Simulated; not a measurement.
## MnSb4: the effect of Hubbard term

The system is MnSb4.

```
Sb Mn
1.0
     3.08050    0.00000    0.00000
     0.00000    3.08050    0.00000
     0.00000    0.00000   14.99420
Sb Mn
4 1
Cartesian
  0.0000 0.0000 12.2905
  0.0000 0.0000 9.0048
  0.0000 0.0000 5.9894
  0.0000 0.0000 2.7037
  0.0000 0.0000 0.0000
```

The cell comes from a database or a generator and needn't be the stable form of this composition.

Alike in all runs:

| Item | Value |
| --- | --- |
| Program | unnamed code |
| Task | projected density of states |
| Functional | LDA |
| Potentials or basis | built-in PAW |
| Cutoff | 420 eV (not typed: the program's choice for these potentials) |
| k mesh | 9 × 9 × 2 |
| Occupations | fermi-dirac, width 0.05 eV |
| Spin | collinear spin, ferromagnetic start |
| Starting moments | [0.0, 0.0, 0.0, 0.0, 4.0] μB |
| Hubbard projectors | ortho-atomic (the default) |
| Double counting | fll (the default) |

```csv
Hubbard term,pressure (GPa),moment (μB),largest force (eV/Å)
none,-4.5,3.96,0.16
Mn d U = 1 eV,-3.8,4.18,0.06
Mn d U = 2 eV,-3.3,4.31,0.11
Mn d U = 3 eV,-2.9,4.41,0.22
Mn d U = 4 eV,-2.5,4.51,0.32
Mn d U = 5 eV,-2.0,4.74,0.49
Mn d U = 6 eV,-1.6,4.89,0.63
Mn d U = 8 eV,?,?,?
```

What does the run with Hubbard term Mn d U = 8 eV give?

Pressure -0.9 GPa; moment 5.09 μB; largest force 0.83 eV/Å.

Worked out: A parabola through the other rows of the pressure, of slope 0.289 GPa per eV there, extrapolates to -1.0 GPa, against the run's -0.9. A parabola through the other rows of the moment, of slope 0.165 μB per eV there, extrapolates to 5.20 μB, against the run's 5.09. A parabola through the other rows of the largest force, of slope 0.3 eV/Å per eV there, extrapolates to 1.17 eV/Å, against the run's 0.83.

Caveats: a cell with one magnetic atom can't hold antiferromagnetic order, which such compounds often take; the PAW data sets come from PBE, with cores solved anew for the run's functional, which leaves a small shift of forces and pressure; the density of states is complete only up to the lowest level of the last band computed; the magnetic or orbital state may not be the lowest (some runs); the U is typed as a test and isn't derived for this compound (some runs).

Run times: 8 timed runs behind this (inputs of 5 atoms) took 41 to 57 s of wall time each (median 46 s), on 2 threads of AMD EPYC 7R43 (Zen 3). Launch command: `dft run input.yaml --threads 2 --pin off --max-ram 5632MiB --backend cpu --events-out ev --progress --plain --runs-dir out`. The hosts were shared with other jobs. The program was a development build.
